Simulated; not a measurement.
# RuW: a trial structure relaxed

The task: take a trial cell of RuW to zero force and stress.

Computed with an electronic-structure code (DFT PBE, scalar-relativistic, plane waves, PAW, unless a step's input says otherwise).

1 further run of the same task is left out (it didn't finish).

## (1) The structure to begin with

Symmetry: F-43m, No. 216, cubic system. The conventional cell has a = 4.920 Å, b = 4.920 Å, c = 4.920 Å, α = 90.00°, β = 90.00°, γ = 90.00°. Ru (site symmetry -43m) is surrounded by 4 W at 2.13 Å. Around W (site symmetry -43m) lie 4 Ru at 2.13 Å.

Coordinates:

```cif
data_structure
_symmetry_space_group_name_H-M 'F-43m'
_symmetry_Int_Tables_number 216
_cell_length_a 4.9198
_cell_length_b 4.9198
_cell_length_c 4.9198
_cell_angle_alpha 90.000
_cell_angle_beta 90.000
_cell_angle_gamma 90.000
_cell_volume 119.08
loop_
_atom_site_label
_atom_site_type_symbol
_atom_site_symmetry_multiplicity
_atom_site_Wyckoff_symbol
_atom_site_fract_x
_atom_site_fract_y
_atom_site_fract_z
_atom_site_occupancy
Ru1 Ru 4 d 0.25000 0.25000 0.75000 1
W1 W 4 a 0.00000 0.00000 0.00000 1
```

A structure generator made this guess: species swapped into a database cell of CrN (F-43m, No. 216), with Ru on the Cr sites and W on the N sites. The dimensions are guesses.

## (2) A first look at the guess

Contents of input.yaml:

```yaml
crystal:
  lattice:
    - [0.0, 2.45991738, 2.45991738]
    - [2.45991738, 0.0, 2.45991738]
    - [2.45991738, 2.45991738, 0.0]
  atoms:
    - { symbol: Ru, position: [0.25, 0.25, 0.25] }
    - { symbol: W, position: [0.0, 0.0, 0.0] }
basis:
  ecutwfc: 420
kpoints:
  mp_grid: { grid: [6, 6, 6] }
hamiltonian:
  xc: pbe
scf:
  occupations: { method: gaussian, width: 0.1 }
  lower_state_search: "off"
output:
  forces: true
  stress: true
  eigenvalues: true
```

On the command line:

```sh
$ dft run input.yaml --threads 1 --pin off --max-ram 2560MiB --backend cpu --events-out ev --progress --plain --runs-dir out
```

The log of the run, shortened:

```text
Warning: RAYON_NUM_THREADS=1 ignored (pool sized by the plan → 1); use --threads N
[...]
Pseudopotentials: kind: paw
Pseudopotential: Ru, paw, valence charge 16, recommended cutoff 420 eV (normal), Ru.paw
Pseudopotential: W, paw, valence charge 14, recommended cutoff 420 eV (normal), W.paw
Functional definition: PBE
[...]
Crystal: 2 atoms, lattice volume = 29.771 Å³
Basis set: ecut = 420 eV, 561 PW (Γ), exchange–correlation on 48×48×48 points (8 copies of the dense FFT grid, shifted against one another)
Bands: 19, of which v1, the nominal top of the filled ones, is band 15 counted from 1 (14 counted from 0)
Symmetry: 24 space group operations
Space group: F-43m (ITA 216), of the structure as read, at distance tolerance 3.1e-5 Å
[...]
SCF converged after 6 iterations
Free energy (F): -16255.833701 eV
[...]
E sigma→0 (E₀):  -16255.830054 eV
Entropy (-TS):   -0.007292 eV (-3.646 meV/atom)
Fermi energy:    22.586616 eV
[...]
--- Forces (eV/Å), atoms counted from 1 ---
  atom   1  Ru     0.00000000    -0.00000000     0.00000000
  atom   2  W     -0.00000000     0.00000000     0.00000000
[...]
--- Stress (GPa, compression-positive) ---
      144.050886      -0.000000       0.000000
       -0.000000     144.050886      -0.000000
        0.000000      -0.000000     144.050886
  P = ⅓ Tr σ = 144.0509 GPa (1440.509 kbar)
--- Band table (eV; the first three rows and the last of 16) ---
  k-point 0: bands = ["-51.5829", "-49.7735", "-20.9292", "-20.9292", "-20.9292", "-15.3899", "-15.3899", "-15.3899", "14.6684", "17.0325", "17.0325", "19.0316", "19.0316", "19.0316", "23.4192", "23.4192", "23.4192", "28.3108", "28.3108"]
[...]
```

Run time: 0.89 s. Hardware: 1 thread of Arm Neoverse V2, shared host; peak memory 0.28 GiB.

The probe gives pressure 144.1 GPa, largest force 0.00 eV/Å, gap on this mesh none (metal). A guess like this is first relaxed loosely on the coarse mesh.

[end of part 1 of 3]
